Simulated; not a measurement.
# CH4FNO2W: single points with varied inputs, part 2 of 2

Gaussian basis; the settings change from run to run. The steps go on from the part before.

**6. rPW86-PBE/def2-SVPD**

Options: charge +1, multiplicity 2, a grid of angular degree 47, D3(BJ) with three-body dispersion.

Contents of in.yaml:

```yaml
crystal:
  periodic: [false, false, false]
  atoms:
    - {symbol: C, position_ang: [-0.112528, -1.450823, 1.031380]}
    - {symbol: N, position_ang: [0.016695, -0.153256, 0.470224]}
    - {symbol: W, position_ang: [-0.337515, 1.117076, -0.666467]}
    - {symbol: O, position_ang: [-1.450232, 0.509748, -1.807241]}
    - {symbol: O, position_ang: [1.262624, 1.581674, -1.552840]}
    - {symbol: F, position_ang: [-1.087050, 2.552231, 0.276085]}
    - {symbol: H, position_ang: [0.865618, -1.939761, 1.079334]}
    - {symbol: H, position_ang: [-0.787718, -2.079002, 0.440332]}
    - {symbol: H, position_ang: [-0.500412, -1.382775, 2.052375]}
    - {symbol: H, position_ang: [2.130518, 1.244888, -1.323182]}
basis:
  gaussian: {orbitals: def2-SVPD, final_grid: {core_spheres: 20, valence_spheres: 16, degree: 47}}
total_charge: 1
magnetization: {spin_polarized: true, initial_magnetization: 1}
hamiltonian: {xc: {name: rPW86-PBE}, dispersion: d3bjatm}
output: {forces: true}
```

Command:

```bash
$ dft run in.yaml --threads 4 --pin off --events-out ev --progress --plain --max-ram 11315MiB
```

Standard output:

```text
Functional definition: rPW86-PBE
  name "rPW86-PBE"
  cite "Murray, Lee & Langreth, J. Chem. Theory Comput. 5, 2754 (2009) doi:10.1021/ct900365q"
  cite "Perdew, Burke & Ernzerhof, Phys. Rev. Lett. 77, 3865 (1996) doi:10.1103/PhysRevLett.77.3865"
  parent pbe
  exchange = rpw86_x
  correlation = pbe_c
1471 factors; their error is unknown
mean field evaluation 1: about -11202.5970 eV, gradient 1.0e2 eV
mean field evaluation 2: about -10873.5926 eV, gradient 2.5e2 eV
mean field evaluation 4: about -11214.9042 eV, gradient 7.5e1 eV
mean field evaluation 8: about -11238.9928 eV, gradient 5.0e0 eV
mean field evaluation 16: about -11239.0288 eV, gradient 6.8e-2 eV
mean field evaluation 32: about -11238.8921 eV, gradient 7.1e-1 eV
mean field -11239.02876936 eV, -413.0266891865 hartree, gradient 2.5e-5 eV, S^2 0.756493; 5 other end points of the search recorded, 0 dependent functions left out
the calculation of the forces begins
reference -11239.02891028 eV, -413.0266943654 hartree; 28, 27 occupied and 148, 149 virtual orbitals, 1471 factors
Total energy: -11239.24363223 eV, -413.0345852513 hartree
Atom 0 at    -0.112528    -1.450823     1.031380 Å, force     1.194622     1.074999     0.857751 eV/Å
Atom 1 at     0.016695    -0.153256     0.470224 Å, force    -0.205749    -4.594513     2.048600 eV/Å
Atom 2 at    -0.337515     1.117076    -0.666467 Å, force     0.245110     5.050971    -2.022647 eV/Å
Atom 3 at    -1.450232     0.509748    -1.807241 Å, force    -0.664692    -0.906430    -0.581784 eV/Å
Atom 4 at     1.262624     1.581674    -1.552840 Å, force    -1.041302    -0.015999     0.002425 eV/Å
Atom 5 at    -1.087050     2.552231     0.276085 Å, force     0.027833     0.013880     0.022016 eV/Å
Atom 6 at     0.865618    -1.939761     1.079334 Å, force     0.391190    -0.311973    -0.217139 eV/Å
Atom 7 at    -0.787718    -2.079002     0.440332 Å, force    -0.542043    -0.215916    -0.541024 eV/Å
Atom 8 at    -0.500412    -1.382775     2.052375 Å, force    -0.484409     0.013425     0.396209 eV/Å
Atom 9 at     2.130518     1.244888    -1.323182 Å, force     1.079438    -0.108443     0.035594 eV/Å
Dipole moment:     0.635414    -1.041701     0.661508 e Å
```

Wall time 8.5 s (4 threads of Intel Xeon Platinum 8488C, shared host); peak memory 0.43 GiB.

Largest force 5.446 eV/Å, ⟨S²⟩ 0.756.

**7. r2SCAN/def2-SVP**

Set apart from the defaults: unrestricted orbitals, atoms shaken by 0.08 Å, D3(BJ) dispersion, high accuracy.

Contents of in.yaml:

```yaml
crystal:
  periodic: [false, false, false]
  atoms:
    - {symbol: C, position_ang: [-0.205161, -1.576849, 1.056394]}
    - {symbol: N, position_ang: [0.063910, -0.317394, 0.493896]}
    - {symbol: W, position_ang: [-0.375847, 1.085545, -0.723740]}
    - {symbol: O, position_ang: [-1.527668, 0.443613, -1.776940]}
    - {symbol: O, position_ang: [1.285954, 1.721260, -1.329236]}
    - {symbol: F, position_ang: [-1.090813, 2.498777, 0.261932]}
    - {symbol: H, position_ang: [1.060599, -1.969623, 1.195112]}
    - {symbol: H, position_ang: [-0.806415, -2.143583, 0.406558]}
    - {symbol: H, position_ang: [-0.625149, -1.516463, 2.131389]}
    - {symbol: H, position_ang: [2.121972, 1.375816, -1.410247]}
basis:
  gaussian: {orbitals: def2-SVP}
magnetization: {spin_polarized: true, initial_magnetization: 0}
hamiltonian: {xc: {name: r2SCAN}, dispersion: d3bj}
accuracy: high
```

The command is unchanged.

Standard output:

```text
Warning: the engine holds no damping parameters fitted to this dispersion correction and functional, so the run takes those fitted to r2scan beside the three-body term, which d3bj leaves out (hamiltonian.dispersion, under Limitations)
Functional definition: r2SCAN
  name "r2SCAN"
  cite "Furness, Kaplan, Ning, Perdew & Sun, J. Phys. Chem. Lett. 11, 8208 (2020) doi:10.1021/acs.jpclett.0c02405"
  cite "Furness, Kaplan, Ning, Perdew & Sun, J. Phys. Chem. Lett. 11, 9248 (2020) doi:10.1021/acs.jpclett.0c03077"
  parent r2scan
  parameter k0 = 0.174
  parameter k1 = 0.065
  parameter a1 = 4.9479
  exchange = r2scan_x(k0 = k0, k1 = k1, a1 = a1)
  correlation = r2scan_c
2825 factors; integrals over basis functions are off by at most 8.7e-9 eV
mean field evaluation 1: about -11196.2629 eV, gradient 7.9e1 eV
mean field evaluation 2: about -10924.2782 eV, gradient 2.3e2 eV
mean field evaluation 4: about -11217.9728 eV, gradient 3.0e1 eV
mean field evaluation 8: about -11221.3506 eV, gradient 9.7e-1 eV
mean field evaluation 16: about -11221.3542 eV, gradient 4.4e-4 eV
mean field -11221.35422510 eV, -412.3771616654 hartree, gradient 5.3e-9 eV, S^2 0.000000; 0 other end points of the search recorded, 0 dependent functions left out
reference -11221.35423802 eV, -412.3771621401 hartree; 28, 28 occupied and 94, 94 virtual orbitals, 2825 factors
Total energy: -11221.41392284 eV, -412.3793555168 hartree
```

Wall time 8.5 s (4 threads of Intel Xeon Platinum 8488C, shared host); peak memory 0.82 GiB.

⟨S²⟩ 0.000.

**8. B97M-V/def2-mTZVP**

This run has atoms shaken by 0.03 Å.

Contents of in.yaml:

```yaml
crystal:
  periodic: [false, false, false]
  atoms:
    - {symbol: C, position_ang: [-0.122701, -1.453728, 1.077854]}
    - {symbol: N, position_ang: [0.017920, -0.194237, 0.503190]}
    - {symbol: W, position_ang: [-0.317750, 1.128350, -0.673573]}
    - {symbol: O, position_ang: [-1.515487, 0.541248, -1.828997]}
    - {symbol: O, position_ang: [1.331288, 1.556364, -1.526923]}
    - {symbol: F, position_ang: [-1.062733, 2.577925, 0.278383]}
    - {symbol: H, position_ang: [0.849461, -1.932608, 1.103026]}
    - {symbol: H, position_ang: [-0.822698, -2.041311, 0.445617]}
    - {symbol: H, position_ang: [-0.560347, -1.414264, 2.084455]}
    - {symbol: H, position_ang: [2.127710, 1.198529, -1.296955]}
basis:
  gaussian: {orbitals: def2-mTZVP}
hamiltonian: {xc: {name: B97M-V}}
```

Launched as before.

Standard output:

```text
Functional definition: B97M-V
  name "B97M-V"
  cite "Mardirossian & Head-Gordon, J. Chem. Phys. 142, 074111 (2015) doi:10.1063/1.4907719"
  cite "Becke, J. Chem. Phys. 107, 8554 (1997) doi:10.1063/1.475007"
  cite "Vydrov & Van Voorhis, J. Chem. Phys. 133, 244103 (2010) doi:10.1063/1.3521275"
  # Of w^i u^j: cxij and so on, Table III.
  parameter cx00 = 1.000
  parameter cx01 = 1.308
  parameter cx02 = 1.901
  parameter cx10 = 0.416
  parameter cx11 = 3.070
  parameter css00 = 1.000
  parameter css02 = -1.855
  parameter css10 = -5.668
  parameter css32 = -20.497
  parameter css42 = -20.364
  parameter cos00 = 1.000
  parameter cos01 = 1.573
  parameter cos03 = -6.298
  parameter cos10 = 2.535
  parameter cos32 = -6.427
  parameter b = 6.0
  parameter c = 0.01
  gx(w, u) = cx00 + cx01*u + cx02*u^2 + (cx10 + cx11*u)*w
  gss(w, u) = css00 + css02*u^2 + css10*w + (css32*w^3 + css42*w^4)*u^2
  gos(w, u) = cos00 + cos01*u + cos03*u^3 + cos10*w + cos32*w^3*u^2
  exchange = spin_sum(e_x_unif_s*gx(b97_w, b97_u_x))
  correlation = spin_sum(e_c_pw_mod_same_spin*gss(b97_w, b97_u_same))
      + integral(e_c_pw_mod_opposite_spin*gos(b97_w_opposite, b97_u_opposite)) + vv10(b, c)
1287 factors; their error is unknown
mean field evaluation 1: about -11202.7933 eV, gradient 1.3e2 eV
mean field evaluation 2: about -10874.9994 eV, gradient 3.6e2 eV
mean field evaluation 4: about -11220.9746 eV, gradient 8.5e1 eV
mean field evaluation 8: about -11233.8987 eV, gradient 2.1e0 eV
mean field evaluation 16: about -11233.8749 eV, gradient 9.1e-3 eV
mean field -11233.87493630 eV, -412.8372893150 hartree, gradient 3.1e-5 eV, S^2 0.000000; 0 other end points of the search recorded, 0 dependent functions left out
reference -11233.87500178 eV, -412.8372917213 hartree; 28, 28 occupied and 125, 125 virtual orbitals, 1287 factors
Total energy: -11233.87500178 eV, -412.8372917213 hartree
```

It took 5.5 s on 4 threads of Intel Xeon Platinum 8488C, shared host; peak memory 0.32 GiB.

**9. HF/def2-mTZVPP**

Set apart from the defaults: coordinates scaled by 0.92, the search for lower states set to light.

Contents of in.yaml:

```yaml
crystal:
  periodic: [false, false, false]
  atoms:
    - {symbol: C, position_ang: [-0.103526, -1.334758, 0.948870]}
    - {symbol: N, position_ang: [0.015359, -0.140995, 0.432606]}
    - {symbol: W, position_ang: [-0.310513, 1.027710, -0.613149]}
    - {symbol: O, position_ang: [-1.334213, 0.468968, -1.662662]}
    - {symbol: O, position_ang: [1.161614, 1.455140, -1.428613]}
    - {symbol: F, position_ang: [-1.000086, 2.348053, 0.253998]}
    - {symbol: H, position_ang: [0.796368, -1.784580, 0.992987]}
    - {symbol: H, position_ang: [-0.724700, -1.912682, 0.405106]}
    - {symbol: H, position_ang: [-0.460379, -1.272153, 1.888185]}
    - {symbol: H, position_ang: [1.960076, 1.145297, -1.217327]}
basis:
  gaussian: {orbitals: def2-mTZVPP}
hamiltonian: {xc: {name: HF}}
scf: {lower_state_search: light}
```

Same command.

Standard output:

```text
Functional definition: HF
  name "HF"
  cite "Fock, Z. Phys. 61, 126 (1930) doi:10.1007/BF01340294"
  parent pbe
  exchange = exact_x
  correlation = 0
1776 factors; their error is unknown
mean field evaluation 1: about -11155.9948 eV, gradient 7.3e1 eV
mean field evaluation 2: about -11156.7947 eV, gradient 7.0e1 eV
mean field evaluation 4: about -11164.6488 eV, gradient 3.0e0 eV
mean field evaluation 8: about -11164.6674 eV, gradient 1.3e-1 eV
mean field -11164.87378923 eV, -410.3015439310 hartree, gradient 1.9e-5 eV, S^2 0.000000; 0 other end points of the search recorded, 0 dependent functions left out
reference -11164.87378923 eV, -410.3015439310 hartree; 28, 28 occupied and 143, 143 virtual orbitals, 1776 factors
Total energy: -11164.87378923 eV, -410.3015439310 hartree
```

Run time: 0.85 s. Hardware: 4 threads of Intel Xeon Platinum 8488C, shared host; peak memory 0.35 GiB.

**10. All runs side by side**

```tsv
level	charge	multiplicity	geometry	functions	energy (eV)	time
r2SCAN50/def2-SVPD	0	1	relaxed	176	-11216.440	15 s
BHLYP/ANO-RCC-VTZP	0	1	scaled	310	-448748.059	45 s
r2SCAN/ANO-RCC-VTZP	0	1	relaxed	310	-448696.008	46 s
B97/ANO-RCC-VTZP	1	2	relaxed	310	-448750.600	68 s
rPW86-PBE/def2-SVPD	1	2	relaxed	176	-11239.244	8.5 s
r2SCAN/def2-SVP	0	1	shaken	122	-11221.414	8.5 s
B97M-V/def2-mTZVP	0	1	shaken	153	-11233.875	5.5 s
HF/def2-mTZVPP	0	1	scaled	171	-11164.874	0.85 s
```

**11. What came out**

This closing draws on all 2 parts.

| quantity | value |
| --- | --- |
| runs | 8 |
| quickest | HF/def2-mTZVPP, 0.85 s |
| slowest | B97/ANO-RCC-VTZP, 68 s |
| spread of total energies, same state and geometry | 437479.6 eV |
| dipole, same state and geometry | 3.75 to 3.97 D |

B97/ANO-RCC-VTZP took 79 times as long as HF/def2-mTZVPP. The jobs differ in tasks and options as well as level. Total energies at one charge and spin differ by 437480 eV between levels, so only differences within one level mean anything. Some of these runs are scalar-relativistic and others not, which shifts the totals of all-electron atoms past neon by several eV an atom and more; core potentials, where a basis has them, take the core out of the total altogether. At the PBE0-D4/def2-TZVP geometry and in the same state, the sound runs without point charges leave forces up to 1.02 eV/Å (r2SCAN50/def2-SVPD), against 4.2 eV/Å where the atoms were moved.
